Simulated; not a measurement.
**CO on a Ca(111) slab cut from the Fm-3m phase: a line through a two-coordinate scan**

How does the energy of CO on a Ca(111) slab cut from the Fm-3m phase (8 atoms of substrate and one adsorbate in a 2 × 2 cell) vary with height of C9 above the plane of Ca5, at position of C9 along the long diagonal of the hexagonal surface cell, from above Ca5 = 6.01 Å?

Program: an electronic-structure code. Level of theory: DFT PBE, scalar-relativistic, plane waves, PAW. These are calculated values, not measurements.

28 further runs of the same task are left out: 1 that didn't finish, 27 set aside as unsound or not needed.

**1. The starting structure**

It takes space group Cm (No. 8, monoclinic). Conventional cell: a = 13.533 Å, b = 7.813 Å, c = 21.148 Å, α = 90.00°, β = 90.00°, γ = 90.00°. Ca (site symmetry m) has 9 Ca at 3.75 to 3.91 Å as nearest neighbours. Ca (site symmetry 1) has 9 Ca at 3.75 to 3.91 Å as nearest neighbours. Ca (site symmetry 1) is surrounded by 9 Ca at 3.75 to 3.91 Å and 1 C at 3.98 Å. Ca (site symmetry m) has 1 C at 2.37 Å as nearest neighbours. C (site symmetry m) has 1 O at 1.15 Å as nearest neighbours. O (site symmetry m) is surrounded by 1 C at 1.15 Å.

Coordinates:

```
CELL_PARAMETERS angstrom
7.81324 0.00000 0.00000
-3.90662 6.76646 0.00000
0.00000 0.00000 21.14775
ATOMIC_POSITIONS crystal
Ca 0.33333 0.16667 0.18915
Ca 0.33333 0.66667 0.18915
Ca 0.83333 0.16667 0.18915
Ca 0.83333 0.66667 0.18915
Ca 0.16667 0.33333 0.33090
Ca 0.16667 0.83333 0.33090
Ca 0.66667 0.33333 0.33090
Ca 0.66667 0.83333 0.33090
C 0.61111 0.88889 0.43729
O 0.61111 0.88889 0.49167
```

This is the geometry of the first run shown, built on a cell relaxed beforehand with the same method.

**2. Plan of the line**

Atoms count from 1 in the order of the input.

CO is moved along a line over the surface and along the normal, above a rigid substrate.

First coordinate, position of C9 along the long diagonal of the hexagonal surface cell, from above Ca5: 9 values from 0.00 to 6.01 Å, periodic. Second coordinate, height of C9 above the plane of Ca5: 8 values from 0.79 to 4.33 Å.

Nothing else is relaxed. Points are written as (first, second).

**3. Point (6.01 Å, 2.25 Å)**

The cell repeats along c, and a dipole correction in the vacuum removes the field between the copies.

input.yaml reads:

```yaml
crystal:
  lattice:
    - [7.8132359319, 0.0, 0.0]
    - [-3.9066179659, 6.7664608028, 0.0]
    - [0.0, 0.0, 21.1477493937]
  atoms:
    - { symbol: Ca, position: [0.3333333333, 0.1666666667, 0.1891454228] }
    - { symbol: Ca, position: [0.3333333333, 0.6666666667, 0.1891454228] }
    - { symbol: Ca, position: [0.8333333333, 0.1666666667, 0.1891454228] }
    - { symbol: Ca, position: [0.8333333333, 0.6666666667, 0.1891454228] }
    - { symbol: Ca, position: [0.1666666667, 0.3333333333, 0.3308980669] }
    - { symbol: Ca, position: [0.1666666667, 0.8333333333, 0.3308980669] }
    - { symbol: Ca, position: [0.6666666667, 0.3333333333, 0.3308980669] }
    - { symbol: Ca, position: [0.6666666667, 0.8333333333, 0.3308980669] }
    - { symbol: C, position: [0.6111111111, -0.1111111111, 0.4372923672] }
    - { symbol: O, position: [0.6111111111, -0.1111111111, 0.4916716763] }
basis:
  ecutwfc: 420
kpoints:
  mp_grid: { grid: [6, 6, 1] }
hamiltonian:
  xc: pbe
scf:
  occupations: { method: gaussian, width: 0.1 }
output:
  forces: true
  eigenvalues: true
efield:
  axis: 3
  dipole_correction: true
  ramp_width: 0.04
```

Launch:

```console
$ dft run input.yaml --threads 4 --pin off --max-ram 12288MiB --backend cpu --events-out ev --progress --plain --runs-dir out
```

The log of the run, cut to the lines that bear on the results:

```text
Warning: RAYON_NUM_THREADS=4 ignored (pool sized by the plan → 4); use --threads N
[...]
Pseudopotentials: kind: paw
Pseudopotential: Ca, paw, valence charge 10, recommended cutoff 420 eV (normal), Ca.paw
Pseudopotential: C, paw, valence charge 4, recommended cutoff 420 eV (normal), C.paw
Pseudopotential: O, paw, valence charge 6, recommended cutoff 420 eV (normal), O.paw
Functional definition: PBE
[...]
Crystal: 10 atoms, lattice volume = 1118.038 Å³
Basis set: ecut = 420 eV, 21773 PW (Γ), exchange–correlation on 108×108×288 points (8 copies of the dense FFT grid, shifted against one another)
Bands: 55, of which v1, the nominal top of the filled ones, is band 45 counted from 1 (44 counted from 0)
[...]
Fermi energy:    -0.344441 eV
Dipole field:    D = -0.030222 V/Å  (p = -0.186733 e·Å, saw-weighted, corrected)
Work function:   Φ+ = 3.3627 eV   Φ− = 2.7235 eV
Levels:          The Fermi level and band energies are counted from a zero that moves with the ramp; work functions are not
[...]
--- Forces (eV/Å), atoms counted from 1 ---
  atom   1  Ca     0.01356322    -0.00783073     0.01766404
  atom   2  Ca     0.00303451     0.00602008    -0.02690213
  atom   3  Ca    -0.00369629    -0.00563800    -0.02690213
  atom   4  Ca    -0.00994419     0.00574128    -0.02306385
  atom   5  Ca    -0.02003181     0.01156537     0.04761735
  atom   6  Ca     0.10964605    -0.00564447     0.04859343
  atom   7  Ca     0.05971128    -0.09213403     0.04859343
  atom   8  Ca     0.09239142    -0.05334221    -0.75936744
[...]
--- Band table (eV; the first three rows and the last of 13) ---
[...]
```

Run time: 11 s. Hardware: 4 threads of AMD EPYC 9B14 (Zen 4), shared host; peak memory 1.9 GiB.

From the log: work function 3.36 eV (top face), 2.72 eV (bottom face); dipole along +c -0.187 e·Å per cell.

**4. Point (6.01 Å, 2.73 Å)**

input.yaml, as its differences from that of step 3:

```diff
@@ -14,4 +14,4 @@
     - { symbol: Ca, position: [0.6666666667, 0.8333333333, 0.3308980669] }
-    - { symbol: C, position: [0.6111111111, -0.1111111111, 0.4372923672] }
-    - { symbol: O, position: [0.6111111111, -0.1111111111, 0.4916716763] }
+    - { symbol: C, position: [0.6111111111, -0.1111111111, 0.459989818] }
+    - { symbol: O, position: [0.6111111111, -0.1111111111, 0.514369127] }
 basis:
```

Launch:

```console
$ dft run input.yaml --threads 4 --pin off --max-ram 12288MiB --backend cpu --events-out ev --progress --plain --runs-dir out
```

The log of the run:

```text
Warning: RAYON_NUM_THREADS=4 ignored (pool sized by the plan → 4); use --threads N
Engine: dft, x86_64-unknown-linux-gnu
Pseudopotentials: kind: paw
Pseudopotential: Ca, paw, valence charge 10, recommended cutoff 420 eV (normal), Ca.paw
Pseudopotential: C, paw, valence charge 4, recommended cutoff 420 eV (normal), C.paw
Pseudopotential: O, paw, valence charge 6, recommended cutoff 420 eV (normal), O.paw
Functional definition: PBE
  parameter kappa = 0.804
  parameter beta = 0.06672455060314922
  exchange = pbe_x(kappa = kappa, mu = beta*pi^2/3)
  correlation = pbe_c(beta = beta)
Crystal: 10 atoms, lattice volume = 1118.038 Å³
Basis set: ecut = 420 eV, 21773 PW (Γ), exchange–correlation on 108×108×288 points (8 copies of the dense FFT grid, shifted against one another)
Bands: 55, of which v1, the nominal top of the filled ones, is band 45 counted from 1 (44 counted from 0)
Symmetry: 2 space group operations
Space group: Cm (ITA 8), of the structure as read, at distance tolerance 1.0e-4 Å
k-points: 13 of 36 (time reversal used)
Non-local potential: Ca, projectors of the file, l = 0: 3, l = 1: 2, l = 2: 2
Non-local potential: C, projectors of the file, l = 0: 2, l = 1: 2, l = 2: 1
Non-local potential: O, projectors of the file, l = 0: 2, l = 1: 2, l = 2: 1
PAW form: soft (Blöchl's): semilocal exchange-correlation on the pseudo side does not see the compensation charge
PAW one-centre angular grid: Ca, 110 points (default); XC on 64 Gauss nodes
PAW one-centre angular grid: C, 110 points (default); XC on 64 Gauss nodes
PAW one-centre angular grid: O, 110 points (default); XC on 64 Gauss nodes
Initial density: superposition of atomic densities (neutral atoms: chi_scale 0, normalization atom), corrected by the library's trained network
Initial wavefunctions: pseudopotential atomic-orbital guess
Functional: x = pbe(κ = 0.804, μ = 0.2195149727645171), c = pbe(β = 0.06672455060314922)
SCF iter   1: F=—  HF=-15349.068840 eV  |F-HF|=—  |Δ(HF+E_count)|=         —  Δρ=2.97e-3  dr2=8.37e-1  ethr=1.77e-3  p=-0.377 e·Å  D=-6.09e-2 V/Å  ΔV_dip=1.29 eV  dr2_dipole=3.01e-1  V_vac-E_F(+/−)=4.20/2.91 eV  ⟨swp⟩=17.8  Hψ=5016  notcnv=0
efield: sawtooth ramp at fractional position 0.8318 (placed from the atoms, in the widest stretch of the axis that holds none; the zero of the levels goes with the place), width 0.0400; the density the first Hamiltonian is built on has a dipole p = -0.377 e·Å; the dipole correction subtracts the counter field D = -6.09e-2 V/Å, which shifts the + side's vacuum level by +1.29 eV against the − side's; the planar-averaged density in the ramp window peaks in size at 2.4e-5 e/Å³
preconditioner: auto → LDOS  [metal: Δε(μ)=0.083 eV  Ē_g=3.367 eV  σ=0.100 eV  W_gap=0.44  n_scr=108 (ndim 8)  ℏωp=5.2 eV  f_vac=0.578  D(μ)=8.70/eV (n_scr^D=36)  β→1.0]
SCF iter   2: F=—  HF=-15348.996539 eV  |F-HF|=—  |Δ(HF+E_count)|=   7.23e-2  Δρ=2.79e-3  dr2=9.89e-1  ethr=9.30e-4  p=-0.096 e·Å  D=-1.56e-2 V/Å  ΔV_dip=0.33 eV  dr2_dipole=3.72e-1  V_vac-E_F(+/−)=3.16/2.84 eV  ⟨swp⟩=4.2  Hψ=1207  notcnv=0  defer=11
SCF iter   3: F=—  HF=-15348.959292 eV  |F-HF|=—  |Δ(HF+E_count)|=   3.72e-2  Δρ=9.83e-4  dr2=5.99e-2  ethr=9.30e-4  p=-0.194 e·Å  D=-3.14e-2 V/Å  ΔV_dip=0.66 eV  dr2_dipole=9.92e-3  V_vac-E_F(+/−)=3.45/2.78 eV  ⟨swp⟩=3.2  Hψ=964  notcnv=0  defer=5
SCF iter   4: F=—  HF=-15348.954166 eV  |F-HF|=—  |Δ(HF+E_count)|=   5.13e-3  Δρ=5.00e-4  dr2=1.01e-2  ethr=6.66e-5  p=-0.164 e·Å  D=-2.65e-2 V/Å  ΔV_dip=0.56 eV  dr2_dipole=1.54e-3  V_vac-E_F(+/−)=3.29/2.73 eV  ⟨swp⟩=2.2  Hψ=888  notcnv=0  defer=5
SCF iter   5: F=—  HF=-15348.953690 eV  |F-HF|=—  |Δ(HF+E_count)|=   4.76e-4  Δρ=2.33e-4  dr2=4.98e-3  ethr=1.13e-5  p=-0.163 e·Å  D=-2.64e-2 V/Å  ΔV_dip=0.56 eV  dr2_dipole=1.55e-3  V_vac-E_F(+/−)=3.28/2.72 eV  ⟨swp⟩=1.8  Hψ=954  notcnv=0  defer=8
SCF iter   6: F=—  HF=-15348.953800 eV  |F-HF|=—  |Δ(HF+E_count)|=   1.10e-4  Δρ=9.43e-5  dr2=3.39e-4  ethr=5.54e-6  p=-0.165 e·Å  D=-2.67e-2 V/Å  ΔV_dip=0.57 eV  dr2_dipole=2.30e-5  V_vac-E_F(+/−)=3.27/2.71 eV  ⟨swp⟩=1.2  Hψ=708  notcnv=0  defer=8
SCF iter   7: F=—  HF=-15348.953838 eV  |F-HF|=—  |Δ(HF+E_count)|=   3.77e-5  Δρ=3.98e-5  dr2=5.57e-5  ethr=3.77e-7  p=-0.166 e·Å  D=-2.68e-2 V/Å  ΔV_dip=0.57 eV  dr2_dipole=1.57e-5  V_vac-E_F(+/−)=3.27/2.71 eV  ⟨swp⟩=2.5  Hψ=941  notcnv=0  defer=8
SCF iter   8: F=—  HF=-15348.954276 eV  |F-HF|=—  |Δ(HF+E_count)|=   4.38e-4  Δρ=1.30e-5  dr2=6.56e-6  ethr=6.19e-8  p=-0.165 e·Å  D=-2.67e-2 V/Å  ΔV_dip=0.57 eV  dr2_dipole=2.06e-6  V_vac-E_F(+/−)=3.27/2.71 eV  ⟨swp⟩=2.0  Hψ=915  notcnv=0  defer=8
SCF iter   9: F=—  HF=-15348.954279 eV  |F-HF|=—  |Δ(HF+E_count)|=   3.10e-6  Δρ=4.88e-6  dr2=1.22e-6  ethr=7.29e-9  p=-0.165 e·Å  D=-2.67e-2 V/Å  ΔV_dip=0.56 eV  dr2_dipole=2.35e-7  V_vac-E_F(+/−)=3.27/2.71 eV  ⟨swp⟩=2.3  Hψ=931  notcnv=0  defer=8
SCF iter  10: F=—  HF=-15348.954279 eV  |F-HF|=—  |Δ(HF+E_count)|=   6.15e-7  Δρ=2.43e-6  dr2=1.94e-7  ethr=1.35e-9  p=-0.165 e·Å  D=-2.67e-2 V/Å  ΔV_dip=0.56 eV  dr2_dipole=2.46e-8  V_vac-E_F(+/−)=3.27/2.71 eV  ⟨swp⟩=2.1  Hψ=925  notcnv=0  defer=8
SCF iter  11: F=-15348.954280 eV  HF=-15348.954280 eV  |F-HF|=2.27e-10  |Δ(HF+E_count)|=   2.54e-8  Δρ=5.63e-7  dr2=9.97e-9  ethr=1.11e-10  p=-0.165 e·Å  D=-2.67e-2 V/Å  ΔV_dip=0.56 eV  dr2_dipole=1.67e-9  V_vac-E_F(+/−)=3.27/2.71 eV  ⟨swp⟩=15.0  Hψ=3050  notcnv=0
SCF 1 converged in 11 iterations: F = -15348.954280 eV  dr2 = 9.97e-9
SCF converged after 11 iterations
Free energy (F): -15348.954280 eV
Harris-Foulkes:  -15348.954280 eV  (|F-HF|=2.27e-10)
Internal energy: -15348.891294 eV  (E = F + TS)
E sigma→0 (E₀):  -15348.922787 eV
Entropy (-TS):   -0.062985 eV (-6.299 meV/atom)
Fermi energy:    -0.291025 eV
Dipole field:    D = -0.026651 V/Å  (p = -0.164669 e·Å, saw-weighted, corrected)
Work function:   Φ+ = 3.2699 eV   Φ− = 2.7062 eV
Levels:          The Fermi level and band energies are counted from a zero that moves with the ramp; work functions are not
--- Per-component energies (eV) ---
  E_band       = -1960.815494
  E_kinetic    = 2456.880111
  E_local      = -29325.291984  (includes V_loc(G=0)·N_el)
  E_nonlocal   = 587.296678
  E_hartree    = 13190.295497
  E_xc         = -1202.281533
  E_vxc        = -1499.480583  (∫ρ·V_xc dr)
  E_paw        = -7122.616528  (= ΣΔE_a)
  E_vpaw       = -557.467644  (= ΣTr[D̂ρ^β])
  E_aug_tail   = 0.002396  (compensation charges beyond the density's cutoff)
  E_efield     = 0.002194  (sawtooth field / dipole correction)
  E_vefield    = -3.337976  (∫n·V_field dr)
  E_ewald      = 6066.821874
  E_smearing   = -0.062985  (= −TS)
  E_closure    = -0.000000  (closes the sum)
  Σ components = -15348.954280   (vs F -15348.954280, Δ=0.00e0)
--- Forces (eV/Å), atoms counted from 1 ---
  atom   1  Ca     0.01562401    -0.00902053     0.02431881
  atom   2  Ca     0.01120682     0.01423241    -0.00420816
  atom   3  Ca    -0.00672221    -0.01682160    -0.00420816
  atom   4  Ca    -0.01741118     0.01005235     0.00575765
  atom   5  Ca    -0.00873475     0.00504301     0.02602567
  atom   6  Ca     0.04003885    -0.01169911     0.02620595
  atom   7  Ca     0.03015115    -0.02882510     0.02620595
  atom   8  Ca    -0.14479787     0.08359909     0.35858188
  atom   9  C      0.17697950    -0.10217916    -0.45913174
  atom  10  O     -0.09633748     0.05562047     0.00044149
  max |Σ_I F_I| component: 1.06e-5 eV/Å
--- Band table (eV; the first three rows and the last of 13) ---
  k-point 0: bands = ["-42.6794", "-42.6721", "-42.6698", "-42.6663", "-42.6490", "-42.6413", "-42.6385", "-42.3565", "-25.6848", "-23.7684", "-23.7362", "-23.7334", "-23.7284", "-23.7025", "-23.6970", "-23.6818", "-23.6706", "-23.6522", "-23.6516", "-23.6477", "-23.6406", "-23.6364", "-23.6036", "-23.5957", "-23.5954", "-23.5779", "-23.5777", "-23.5684", "-23.5540", "-23.5509", "-23.3678", "-23.3323", "-23.3282", "-10.8742", "-8.3977", "-8.3759", "-6.6304", "-3.9212", "-2.3991", "-1.1493", "-1.1493", "-1.1172", "-0.9664", "-0.9572", "-0.9363", "-0.2234", "-0.2083", "-0.0969", "-0.0557", "-0.0421", "0.0521", "0.2975", "0.3427", "0.3439", "0.3992"]
  k-point 1: bands = ["-42.6790", "-42.6725", "-42.6697", "-42.6663", "-42.6489", "-42.6412", "-42.6388", "-42.3565", "-25.6848", "-23.7667", "-23.7391", "-23.7331", "-23.7239", "-23.7013", "-23.6960", "-23.6811", "-23.6675", "-23.6502", "-23.6487", "-23.6440", "-23.6380", "-23.6348", "-23.6061", "-23.5993", "-23.5952", "-23.5824", "-23.5789", "-23.5698", "-23.5587", "-23.5544", "-23.3679", "-23.3337", "-23.3288", "-10.8742", "-8.3979", "-8.3761", "-6.6289", "-3.8195", "-2.3045", "-1.7287", "-1.3400", "-1.3095", "-0.7192", "-0.6929", "-0.6376", "-0.2598", "-0.1913", "-0.1621", "-0.0671", "0.0068", "0.1201", "0.3355", "0.3601", "0.3659", "0.4110"]
  k-point 2: bands = ["-42.6777", "-42.6737", "-42.6695", "-42.6664", "-42.6487", "-42.6409", "-42.6394", "-42.3566", "-25.6848", "-23.7624", "-23.7442", "-23.7322", "-23.7173", "-23.6989", "-23.6934", "-23.6805", "-23.6592", "-23.6467", "-23.6404", "-23.6370", "-23.6294", "-23.6268", "-23.6134", "-23.6077", "-23.5946", "-23.5937", "-23.5850", "-23.5756", "-23.5690", "-23.5588", "-23.3681", "-23.3366", "-23.3298", "-10.8741", "-8.3980", "-8.3765", "-6.6257", "-3.5210", "-2.4294", "-2.0160", "-1.5045", "-1.4695", "-1.0352", "-0.4443", "-0.3482", "-0.2127", "-0.1597", "-0.1019", "0.0540", "0.1091", "0.2725", "0.3451", "0.3638", "0.4289", "0.5040"]
  k-point 12: bands = ["-42.6779", "-42.6721", "-42.6706", "-42.6666", "-42.6479", "-42.6427", "-42.6385", "-42.3566", "-25.6848", "-23.7609", "-23.7432", "-23.7341", "-23.7176", "-23.6942", "-23.6906", "-23.6819", "-23.6573", "-23.6451", "-23.6342", "-23.6261", "-23.6209", "-23.6202", "-23.6137", "-23.6128", "-23.6022", "-23.5986", "-23.5959", "-23.5884", "-23.5693", "-23.5579", "-23.3692", "-23.3342", "-23.3331", "-10.8741", "-8.3986", "-8.3760", "-6.6240", "-3.0887", "-2.9997", "-1.6601", "-1.5737", "-1.5582", "-1.4218", "-0.4152", "-0.2347", "-0.1751", "-0.0350", "-0.0085", "0.0907", "0.2007", "0.2365", "0.3027", "0.3400", "0.5139", "0.7184"]
```

Run time: 11 s. Hardware: 4 threads of AMD EPYC 9B14 (Zen 4), shared host; peak memory 1.9 GiB.

From the log: work function 3.27 eV (top face), 2.71 eV (bottom face); dipole along +c -0.165 e·Å per cell.

[end of part 1 of 4]
